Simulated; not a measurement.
# BeGaH (singlet): PBE, BLYP, r2SCAN, B97M-V, PBE0, B3LYP, wB97M-V, B2PLYP over vertical spin and charge gaps, def2-QZVPP

Aim: run BeGaH (singlet) with these functionals over vertical spin and charge gaps, and hold them against the top wave-function level at the same points.

Method: def2-QZVPP, all electrons in the functionals, frozen cores in the correlation of double hybrids and RPA; program: unnamed code, Gaussian basis.

The runs, in order: PBE, BLYP, r2SCAN, B97M-V, PBE0, B3LYP, wB97M-V, B2PLYP, at charge 0, singlet; charge 0, triplet; charge 1, doublet.

6 further runs of the same task are left out: 6 set aside as unsound or not needed.

## 1. The geometry

The geometry is a PBE0/def2-TZVP stationary point (not a proven minimum). No spin-orbit coupling is included. The filled d shell of Ga may be among the frozen orbitals whatever the setting's name suggests; the logs give the count.

3 atoms, charge 0, spin multiplicity 1.

Atoms are counted from 1 here; the program's logs count them from 0.


No dispersion term is added; B97M-V, wB97M-V hold VV10 nonlocal correlation. B3LYP takes the VWN-RPA correlation.

The geometry shown and the zero of energy belong to the point charge 0, singlet. The yardstick, RCCSD(T), and other wave-function levels (R restricted, U unrestricted, valence and pair active spaces) come from earlier runs.

## 2. PBE, charge 0, singlet

File in.yaml:

```yaml
crystal:
  periodic: [false, false, false]
  atoms:
    - {symbol: Ga, position_ang: [0.000000, 0.000000, 2.135516]}
    - {symbol: Be, position_ang: [0.000000, 0.000000, -0.388073]}
    - {symbol: H, position_ang: [0.000000, 0.000000, -1.747443]}
basis:
  gaussian: {orbitals: "def2-QZVPP.json"}
magnetization: {spin_polarized: true, initial_magnetization: 0}
hamiltonian: {xc: {name: PBE}}
output: {orbitals: {seedname: orbitals}}
```

On the command line:

```sh
> dft run in.yaml --threads 1 --pin off --events-out ev --progress --plain --max-ram 2393MiB
```

The program printed:

```text
Functional definition: PBE
  name "PBE"
  cite "Perdew, Burke & Ernzerhof, Phys. Rev. Lett. 77, 3865 (1996) doi:10.1103/PhysRevLett.77.3865"
  parent pbe
  parameter kappa = 0.804
  parameter beta = 0.06672455060314922
  exchange = pbe_x(kappa = kappa, mu = beta*pi^2/3)
  correlation = pbe_c(beta = beta)
739 factors; their error is unknown
mean field evaluation 1: about -52785.0478 eV, gradient 1.9e1 eV
mean field evaluation 2: about -52784.7774 eV, gradient 2.8e1 eV
mean field evaluation 4: about -52786.0388 eV, gradient 3.9e-1 eV
mean field evaluation 8: about -52786.0355 eV, gradient 8.8e-3 eV
mean field evaluation 16: about -52786.0310 eV, gradient 3.0e-1 eV
mean field evaluation 32: about -52786.0356 eV, gradient 2.1e-5 eV
mean field evaluation 64: about -52782.7757 eV, gradient 6.9e0 eV
mean field -52786.03562258 eV, -1939.8510294699 hartree, gradient 4.0e-6 eV, S^2 0.028353; 9 other end points of the search recorded, 0 dependent functions left out
reference -52786.03566490 eV, -1939.8510310252 hartree; 18, 18 occupied and 137, 137 virtual orbitals, 739 factors
Total energy: -52786.03566490 eV, -1939.8510310252 hartree
```

It took 22 s on 1 thread of Arm Neoverse V1, shared host; peak memory 0.29 GiB.

From the report: ⟨S²⟩ of the determinant 0.028 (pure singlet: 0.00).

## 3. PBE, charge 0, triplet

Changes to in.yaml since step 2:

```diff
@@ -8,3 +8,3 @@
   gaussian: {orbitals: "def2-QZVPP.json"}
-magnetization: {spin_polarized: true, initial_magnetization: 0}
+magnetization: {spin_polarized: true, initial_magnetization: 2}
 hamiltonian: {xc: {name: PBE}}
```

The command is unchanged.

The program printed:

```text
Functional definition: PBE
  name "PBE"
  cite "Perdew, Burke & Ernzerhof, Phys. Rev. Lett. 77, 3865 (1996) doi:10.1103/PhysRevLett.77.3865"
  parent pbe
  parameter kappa = 0.804
  parameter beta = 0.06672455060314922
  exchange = pbe_x(kappa = kappa, mu = beta*pi^2/3)
  correlation = pbe_c(beta = beta)
739 factors; their error is unknown
mean field evaluation 1: about -52784.2496 eV, gradient 2.0e1 eV
mean field evaluation 2: about -52782.0684 eV, gradient 3.3e1 eV
mean field evaluation 4: about -52785.4377 eV, gradient 1.8e0 eV
mean field evaluation 8: about -52785.4661 eV, gradient 3.9e-2 eV
mean field evaluation 16: about -52785.4601 eV, gradient 3.0e-5 eV
mean field -52785.46010931 eV, -1939.8298797472 hartree, gradient 3.0e-5 eV, S^2 2.003971; 1 other end points of the search recorded, 0 dependent functions left out
reference -52785.46015513 eV, -1939.8298814311 hartree; 19, 17 occupied and 136, 138 virtual orbitals, 739 factors
Total energy: -52785.46015513 eV, -1939.8298814311 hartree
```

Wall time 6 s (1 thread of Arm Neoverse V1, shared host).

From the report: ⟨S²⟩ of the determinant 2.004 (pure triplet: 2.00).

From charge 0, singlet: +0.576 eV.

## 4. PBE, charge 1, doublet

Changes to in.yaml since step 3:

```diff
@@ -8,3 +8,4 @@
   gaussian: {orbitals: "def2-QZVPP.json"}
-magnetization: {spin_polarized: true, initial_magnetization: 2}
+total_charge: 1
+magnetization: {spin_polarized: true, initial_magnetization: 1}
 hamiltonian: {xc: {name: PBE}}
```

The command is unchanged.

The program printed:

```text
Functional definition: PBE
  name "PBE"
  cite "Perdew, Burke & Ernzerhof, Phys. Rev. Lett. 77, 3865 (1996) doi:10.1103/PhysRevLett.77.3865"
  parent pbe
  parameter kappa = 0.804
  parameter beta = 0.06672455060314922
  exchange = pbe_x(kappa = kappa, mu = beta*pi^2/3)
  correlation = pbe_c(beta = beta)
739 factors; their error is unknown
mean field evaluation 1: about -52777.4991 eV, gradient 1.7e1 eV
mean field evaluation 2: about -52773.5107 eV, gradient 2.8e1 eV
mean field evaluation 4: about -52779.0380 eV, gradient 2.0e0 eV
mean field evaluation 8: about -52779.0518 eV, gradient 4.6e-2 eV
mean field evaluation 16: about -52779.0455 eV, gradient 3.0e-5 eV
mean field -52779.04546604 eV, -1939.5941459549 hartree, gradient 3.0e-5 eV, S^2 0.754395; 0 other end points of the search recorded, 0 dependent functions left out
reference -52779.04551516 eV, -1939.5941477603 hartree; 18, 17 occupied and 137, 138 virtual orbitals, 739 factors
Total energy: -52779.04551516 eV, -1939.5941477603 hartree
```

It took 4 s on 1 thread of Arm Neoverse V1, shared host.

From the report: ⟨S²⟩ of the determinant 0.754 (pure doublet: 0.75).

From charge 0, singlet: +6.990 eV.

## 5. BLYP, charge 0, singlet

Changes to in.yaml since step 4:

```diff
@@ -8,5 +8,3 @@
   gaussian: {orbitals: "def2-QZVPP.json"}
-total_charge: 1
-magnetization: {spin_polarized: true, initial_magnetization: 1}
-hamiltonian: {xc: {name: PBE}}
-output: {orbitals: {seedname: orbitals}}
+magnetization: {spin_polarized: true, initial_magnetization: 0}
+hamiltonian: {xc: {name: BLYP}}
```

Same command.

The program printed:

```text
Functional definition: BLYP
  name "BLYP"
  cite "Becke, Phys. Rev. A 38, 3098 (1988) doi:10.1103/PhysRevA.38.3098"
  cite "Lee, Yang & Parr, Phys. Rev. B 37, 785 (1988) doi:10.1103/PhysRevB.37.785"
  parameter beta = 0.0042
  parameter a = 0.04918
  parameter b = 0.132
  parameter c = 0.2533
  parameter d = 0.349
  exchange = b88_x(beta = beta)
  correlation = lyp_c(a = a, b = b, c = c, d = d)
739 factors; their error is unknown
mean field evaluation 1: about -52795.8253 eV, gradient 2.0e1 eV
mean field evaluation 2: about -52795.4982 eV, gradient 3.0e1 eV
mean field evaluation 4: about -52796.9838 eV, gradient 4.1e-1 eV
mean field evaluation 8: about -52796.9802 eV, gradient 9.2e-3 eV
mean field evaluation 16: about -52796.9802 eV, gradient 1.9e-5 eV
mean field evaluation 32: about -52796.6444 eV, gradient 4.1e0 eV
mean field -52796.98024764 eV, -1940.2532370221 hartree, gradient 4.3e-6 eV, S^2 0.000000; 4 other end points of the search recorded, 0 dependent functions left out
reference -52796.98054063 eV, -1940.2532477892 hartree; 18, 18 occupied and 137, 137 virtual orbitals, 739 factors
Total energy: -52796.98054063 eV, -1940.2532477892 hartree
```

Run time: 14 s. Hardware: 1 thread of Arm Neoverse V1, shared host; peak memory 0.28 GiB.

From the report: ⟨S²⟩ of the determinant 0.000 (pure singlet: 0.00).

## 6. BLYP, charge 0, triplet

Changes to in.yaml since step 5:

```diff
@@ -8,3 +8,3 @@
   gaussian: {orbitals: "def2-QZVPP.json"}
-magnetization: {spin_polarized: true, initial_magnetization: 0}
+magnetization: {spin_polarized: true, initial_magnetization: 2}
 hamiltonian: {xc: {name: BLYP}}
```

Launched as before.

The program printed:

```text
Functional definition: BLYP
  name "BLYP"
  cite "Becke, Phys. Rev. A 38, 3098 (1988) doi:10.1103/PhysRevA.38.3098"
  cite "Lee, Yang & Parr, Phys. Rev. B 37, 785 (1988) doi:10.1103/PhysRevB.37.785"
  parameter beta = 0.0042
  parameter a = 0.04918
  parameter b = 0.132
  parameter c = 0.2533
  parameter d = 0.349
  exchange = b88_x(beta = beta)
  correlation = lyp_c(a = a, b = b, c = c, d = d)
739 factors; their error is unknown
mean field evaluation 1: about -52794.9637 eV, gradient 2.1e1 eV
mean field evaluation 2: about -52792.6895 eV, gradient 3.5e1 eV
mean field evaluation 4: about -52796.2189 eV, gradient 2.2e0 eV
mean field evaluation 8: about -52796.2645 eV, gradient 4.3e-2 eV
mean field evaluation 16: about -52796.2584 eV, gradient 3.9e-5 eV
mean field -52796.25843664 eV, -1940.2267109571 hartree, gradient 3.9e-5 eV, S^2 2.002953; 1 other end points of the search recorded, 0 dependent functions left out
reference -52796.25871878 eV, -1940.2267213257 hartree; 19, 17 occupied and 136, 138 virtual orbitals, 739 factors
Total energy: -52796.25871878 eV, -1940.2267213257 hartree
```

Wall time 7.5 s (1 thread of Arm Neoverse V1, shared host).

From the report: ⟨S²⟩ of the determinant 2.003 (pure triplet: 2.00).

From charge 0, singlet: +0.722 eV.

## 7. BLYP, charge 1, doublet

Changes to in.yaml since step 6:

```diff
@@ -8,3 +8,4 @@
   gaussian: {orbitals: "def2-QZVPP.json"}
-magnetization: {spin_polarized: true, initial_magnetization: 2}
+total_charge: 1
+magnetization: {spin_polarized: true, initial_magnetization: 1}
 hamiltonian: {xc: {name: BLYP}}
```

The command is unchanged.

The program printed:

```text
Functional definition: BLYP
  name "BLYP"
  cite "Becke, Phys. Rev. A 38, 3098 (1988) doi:10.1103/PhysRevA.38.3098"
  cite "Lee, Yang & Parr, Phys. Rev. B 37, 785 (1988) doi:10.1103/PhysRevB.37.785"
  parameter beta = 0.0042
  parameter a = 0.04918
  parameter b = 0.132
  parameter c = 0.2533
  parameter d = 0.349
  exchange = b88_x(beta = beta)
  correlation = lyp_c(a = a, b = b, c = c, d = d)
739 factors; their error is unknown
mean field evaluation 1: about -52788.3939 eV, gradient 1.8e1 eV
mean field evaluation 2: about -52783.9770 eV, gradient 3.0e1 eV
mean field evaluation 4: about -52790.0595 eV, gradient 1.8e0 eV
mean field evaluation 8: about -52790.0713 eV, gradient 6.0e-2 eV
mean field evaluation 16: about -52790.0650 eV, gradient 4.2e-5 eV
mean field -52790.06501261 eV, -1939.9991068222 hartree, gradient 4.2e-5 eV, S^2 0.753617; 0 other end points of the search recorded, 0 dependent functions left out
reference -52790.06532319 eV, -1939.9991182357 hartree; 18, 17 occupied and 137, 138 virtual orbitals, 739 factors
Total energy: -52790.06532319 eV, -1939.9991182357 hartree
```

Run time: 4.5 s. Hardware: 1 thread of Arm Neoverse V1, shared host.

From the report: ⟨S²⟩ of the determinant 0.754 (pure doublet: 0.75).

From charge 0, singlet: +6.915 eV.

## 8. r2SCAN, charge 0, singlet

Changes to in.yaml since step 7:

```diff
@@ -8,4 +8,3 @@
   gaussian: {orbitals: "def2-QZVPP.json"}
-total_charge: 1
-magnetization: {spin_polarized: true, initial_magnetization: 1}
-hamiltonian: {xc: {name: BLYP}}
+magnetization: {spin_polarized: true, initial_magnetization: 0}
+hamiltonian: {xc: {name: r2SCAN}}
```

Launched as before.

The program printed, shortened:

```text
Functional definition: r2SCAN
  name "r2SCAN"
  cite "Furness, Kaplan, Ning, Perdew & Sun, J. Phys. Chem. Lett. 11, 8208 (2020) doi:10.1021/acs.jpclett.0c02405"
  cite "Furness, Kaplan, Ning, Perdew & Sun, J. Phys. Chem. Lett. 11, 9248 (2020) doi:10.1021/acs.jpclett.0c03077"
  parent r2scan
[...]
739 factors; their error is unknown
[...]
mean field -52794.04536991 eV, -1940.1453822551 hartree, gradient 2.1e-5 eV, S^2 0.446124; 11 other end points of the search recorded, 0 dependent functions left out
reference -52794.04539253 eV, -1940.1453830862 hartree; 18, 18 occupied and 137, 137 virtual orbitals, 739 factors
Total energy: -52794.04539253 eV, -1940.1453830862 hartree
```

It took 37 s on 1 thread of Arm Neoverse V1, shared host; peak memory 0.32 GiB.

From the report: ⟨S²⟩ of the determinant 0.446 (pure singlet: 0.00).

## 9. r2SCAN, charge 0, triplet

Changes to in.yaml since step 8:

```diff
@@ -8,3 +8,3 @@
   gaussian: {orbitals: "def2-QZVPP.json"}
-magnetization: {spin_polarized: true, initial_magnetization: 0}
+magnetization: {spin_polarized: true, initial_magnetization: 2}
 hamiltonian: {xc: {name: r2SCAN}}
```

Launched as before.

The program printed:

```text
Functional definition: r2SCAN
  name "r2SCAN"
  cite "Furness, Kaplan, Ning, Perdew & Sun, J. Phys. Chem. Lett. 11, 8208 (2020) doi:10.1021/acs.jpclett.0c02405"
  cite "Furness, Kaplan, Ning, Perdew & Sun, J. Phys. Chem. Lett. 11, 9248 (2020) doi:10.1021/acs.jpclett.0c03077"
  parent r2scan
  parameter k0 = 0.174
  parameter k1 = 0.065
  parameter a1 = 4.9479
  exchange = r2scan_x(k0 = k0, k1 = k1, a1 = a1)
  correlation = r2scan_c
739 factors; their error is unknown
mean field evaluation 1: about -52792.8326 eV, gradient 1.4e1 eV
mean field evaluation 2: about -52792.4918 eV, gradient 2.1e1 eV
mean field evaluation 4: about -52793.6144 eV, gradient 5.2e-1 eV
mean field evaluation 8: about -52793.6094 eV, gradient 4.5e-2 eV
mean field evaluation 16: about -52793.4971 eV, gradient 3.1e0 eV
mean field -52793.60939726 eV, -1940.1293605556 hartree, gradient 8.3e-5 eV, S^2 2.012153; 1 other end points of the search recorded, 0 dependent functions left out
reference -52793.60942000 eV, -1940.1293613913 hartree; 19, 17 occupied and 136, 138 virtual orbitals, 739 factors
Total energy: -52793.60942000 eV, -1940.1293613913 hartree
```

Run time: 13 s. Hardware: 1 thread of Arm Neoverse V1, shared host; peak memory 0.25 GiB.

From the report: ⟨S²⟩ of the determinant 2.012 (pure triplet: 2.00).

From charge 0, singlet: +0.436 eV.

## 10. r2SCAN, charge 1, doublet

Changes to in.yaml since step 9:

```diff
@@ -8,3 +8,4 @@
   gaussian: {orbitals: "def2-QZVPP.json"}
-magnetization: {spin_polarized: true, initial_magnetization: 2}
+total_charge: 1
+magnetization: {spin_polarized: true, initial_magnetization: 1}
 hamiltonian: {xc: {name: r2SCAN}}
```

The command is unchanged.

The program printed:

```text
Functional definition: r2SCAN
  name "r2SCAN"
  cite "Furness, Kaplan, Ning, Perdew & Sun, J. Phys. Chem. Lett. 11, 8208 (2020) doi:10.1021/acs.jpclett.0c02405"
  cite "Furness, Kaplan, Ning, Perdew & Sun, J. Phys. Chem. Lett. 11, 9248 (2020) doi:10.1021/acs.jpclett.0c03077"
  parent r2scan
  parameter k0 = 0.174
  parameter k1 = 0.065
  parameter a1 = 4.9479
  exchange = r2scan_x(k0 = k0, k1 = k1, a1 = a1)
  correlation = r2scan_c
739 factors; their error is unknown
mean field evaluation 1: about -52785.9619 eV, gradient 1.2e1 eV
mean field evaluation 2: about -52785.5443 eV, gradient 1.5e1 eV
mean field evaluation 4: about -52787.0946 eV, gradient 1.7e0 eV
mean field evaluation 8: about -52787.1058 eV, gradient 3.9e-2 eV
mean field evaluation 16: about -52787.0993 eV, gradient 7.9e-5 eV
mean field -52787.09928130 eV, -1939.8901182067 hartree, gradient 7.9e-5 eV, S^2 0.764468; 0 other end points of the search recorded, 0 dependent functions left out
reference -52787.09930079 eV, -1939.8901189230 hartree; 18, 17 occupied and 137, 138 virtual orbitals, 739 factors
Total energy: -52787.09930079 eV, -1939.8901189230 hartree
```

It took 9.5 s on 1 thread of Arm Neoverse V1, shared host.

From the report: ⟨S²⟩ of the determinant 0.764 (pure doublet: 0.75).

From charge 0, singlet: +6.946 eV.

## 11. B97M-V, charge 0, singlet

Changes to in.yaml since step 10:

```diff
@@ -8,4 +8,3 @@
   gaussian: {orbitals: "def2-QZVPP.json"}
-total_charge: 1
-magnetization: {spin_polarized: true, initial_magnetization: 1}
-hamiltonian: {xc: {name: r2SCAN}}
+magnetization: {spin_polarized: true, initial_magnetization: 0}
+hamiltonian: {xc: {name: B97M-V}}
```

Launched as before.

The program printed, shortened:

```text
Functional definition: B97M-V
  name "B97M-V"
  cite "Mardirossian & Head-Gordon, J. Chem. Phys. 142, 074111 (2015) doi:10.1063/1.4907719"
  cite "Becke, J. Chem. Phys. 107, 8554 (1997) doi:10.1063/1.475007"
  cite "Vydrov & Van Voorhis, J. Chem. Phys. 133, 244103 (2010) doi:10.1063/1.3521275"
  # Of w^i u^j: cxij and so on, Table III.
[...]
  gx(w, u) = cx00 + cx01*u + cx02*u^2 + (cx10 + cx11*u)*w
  gss(w, u) = css00 + css02*u^2 + css10*w + (css32*w^3 + css42*w^4)*u^2
  gos(w, u) = cos00 + cos01*u + cos03*u^3 + cos10*w + cos32*w^3*u^2
[...]
      + integral(e_c_pw_mod_opposite_spin*gos(b97_w_opposite, b97_u_opposite)) + vv10(b, c)
739 factors; their error is unknown
[...]
mean field -52785.35838919 eV, -1939.8261416016 hartree, gradient 7.7e-6 eV, S^2 0.000000; 4 other end points of the search recorded, 0 dependent functions left out
reference -52785.35844962 eV, -1939.8261438225 hartree; 18, 18 occupied and 137, 137 virtual orbitals, 739 factors
Total energy: -52785.35844962 eV, -1939.8261438225 hartree
```

It took 58 s on 1 thread of Arm Neoverse V1, shared host; peak memory 0.39 GiB.

From the report: ⟨S²⟩ of the determinant 0.000 (pure singlet: 0.00).

## 12. B97M-V, charge 0, triplet

Changes to in.yaml since step 11:

```diff
@@ -8,3 +8,3 @@
   gaussian: {orbitals: "def2-QZVPP.json"}
-magnetization: {spin_polarized: true, initial_magnetization: 0}
+magnetization: {spin_polarized: true, initial_magnetization: 2}
 hamiltonian: {xc: {name: B97M-V}}
```

The command is unchanged.

The program printed, shortened:

```text
Functional definition: B97M-V
  name "B97M-V"
  cite "Mardirossian & Head-Gordon, J. Chem. Phys. 142, 074111 (2015) doi:10.1063/1.4907719"
  cite "Becke, J. Chem. Phys. 107, 8554 (1997) doi:10.1063/1.475007"
  cite "Vydrov & Van Voorhis, J. Chem. Phys. 133, 244103 (2010) doi:10.1063/1.3521275"
  # Of w^i u^j: cxij and so on, Table III.
[...]
  gx(w, u) = cx00 + cx01*u + cx02*u^2 + (cx10 + cx11*u)*w
  gss(w, u) = css00 + css02*u^2 + css10*w + (css32*w^3 + css42*w^4)*u^2
  gos(w, u) = cos00 + cos01*u + cos03*u^3 + cos10*w + cos32*w^3*u^2
[...]
      + integral(e_c_pw_mod_opposite_spin*gos(b97_w_opposite, b97_u_opposite)) + vv10(b, c)
739 factors; their error is unknown
[...]
mean field -52784.64601571 eV, -1939.7999623594 hartree, gradient 7.5e-5 eV, S^2 2.003640; 2 other end points of the search recorded, 0 dependent functions left out
reference -52784.64608055 eV, -1939.7999647419 hartree; 19, 17 occupied and 136, 138 virtual orbitals, 739 factors
Total energy: -52784.64608055 eV, -1939.7999647419 hartree
```

Wall time 25 s (1 thread of Arm Neoverse V1, shared host); peak memory 0.34 GiB.

From the report: ⟨S²⟩ of the determinant 2.004 (pure triplet: 2.00).

From charge 0, singlet: +0.712 eV.

## 13. B97M-V, charge 1, doublet

Changes to in.yaml since step 12:

```diff
@@ -8,3 +8,4 @@
   gaussian: {orbitals: "def2-QZVPP.json"}
-magnetization: {spin_polarized: true, initial_magnetization: 2}
+total_charge: 1
+magnetization: {spin_polarized: true, initial_magnetization: 1}
 hamiltonian: {xc: {name: B97M-V}}
```

Launched as before.

The program printed, shortened:

```text
Functional definition: B97M-V
  name "B97M-V"
  cite "Mardirossian & Head-Gordon, J. Chem. Phys. 142, 074111 (2015) doi:10.1063/1.4907719"
  cite "Becke, J. Chem. Phys. 107, 8554 (1997) doi:10.1063/1.475007"
  cite "Vydrov & Van Voorhis, J. Chem. Phys. 133, 244103 (2010) doi:10.1063/1.3521275"
  # Of w^i u^j: cxij and so on, Table III.
[...]
  gx(w, u) = cx00 + cx01*u + cx02*u^2 + (cx10 + cx11*u)*w
  gss(w, u) = css00 + css02*u^2 + css10*w + (css32*w^3 + css42*w^4)*u^2
  gos(w, u) = cos00 + cos01*u + cos03*u^3 + cos10*w + cos32*w^3*u^2
[...]
      + integral(e_c_pw_mod_opposite_spin*gos(b97_w_opposite, b97_u_opposite)) + vv10(b, c)
739 factors; their error is unknown
[...]
mean field -52778.30275821 eV, -1939.5668519456 hartree, gradient 1.8e-5 eV, S^2 0.752646; 0 other end points of the search recorded, 0 dependent functions left out
reference -52778.30282871 eV, -1939.5668545364 hartree; 18, 17 occupied and 137, 138 virtual orbitals, 739 factors
Total energy: -52778.30282871 eV, -1939.5668545364 hartree
```

It took 17 s on 1 thread of Arm Neoverse V1, shared host; peak memory 0.25 GiB.

From the report: ⟨S²⟩ of the determinant 0.753 (pure doublet: 0.75).

From charge 0, singlet: +7.056 eV.

## 14. PBE0, charge 0, singlet

Changes to in.yaml since step 13:

```diff
@@ -8,4 +8,4 @@
   gaussian: {orbitals: "def2-QZVPP.json"}
-total_charge: 1
-magnetization: {spin_polarized: true, initial_magnetization: 1}
-hamiltonian: {xc: {name: B97M-V}}
+magnetization: {spin_polarized: true, initial_magnetization: 0}
+hamiltonian: {xc: {name: PBE0}}
+output: {orbitals: {seedname: orbitals}}
```

Launched as before.

The program printed:

```text
Functional definition: PBE0
  name "PBE0"
  cite "Adamo & Barone, J. Chem. Phys. 110, 6158 (1999) doi:10.1063/1.478522"
  cite "Perdew, Burke & Ernzerhof, Phys. Rev. Lett. 77, 3865 (1996) doi:10.1103/PhysRevLett.77.3865"
  parent pbe
  parameter a = 0.25
  parameter kappa = 0.804
  parameter beta = 0.06672455060314922
  exchange = (1 - a)*pbe_x(kappa = kappa, mu = beta*pi^2/3) + a*exact_x
  correlation = pbe_c(beta = beta)
806 factors; their error is unknown
mean field evaluation 1: about -52786.4594 eV, gradient 1.1e1 eV
mean field evaluation 2: about -52786.7293 eV, gradient 1.3e1 eV
mean field evaluation 4: about -52787.0074 eV, gradient 2.8e-1 eV
mean field evaluation 8: about -52787.1596 eV, gradient 3.1e-1 eV
mean field evaluation 16: about -52787.1585 eV, gradient 2.9e-1 eV
mean field evaluation 32: about -52787.1608 eV, gradient 5.1e-3 eV
mean field -52787.16081516 eV, -1939.8923795346 hartree, gradient 9.9e-6 eV, S^2 0.076781; 5 other end points of the search recorded, 0 dependent functions left out
reference -52787.16084764 eV, -1939.8923807279 hartree; 18, 18 occupied and 137, 137 virtual orbitals, 806 factors
Total energy: -52787.16084764 eV, -1939.8923807279 hartree
```

Run time: 28 s. Hardware: 1 thread of Arm Neoverse V1, shared host; peak memory 0.4 GiB.

From the report: ⟨S²⟩ of the determinant 0.077 (pure singlet: 0.00).

(Continued in part 2 of 2.)
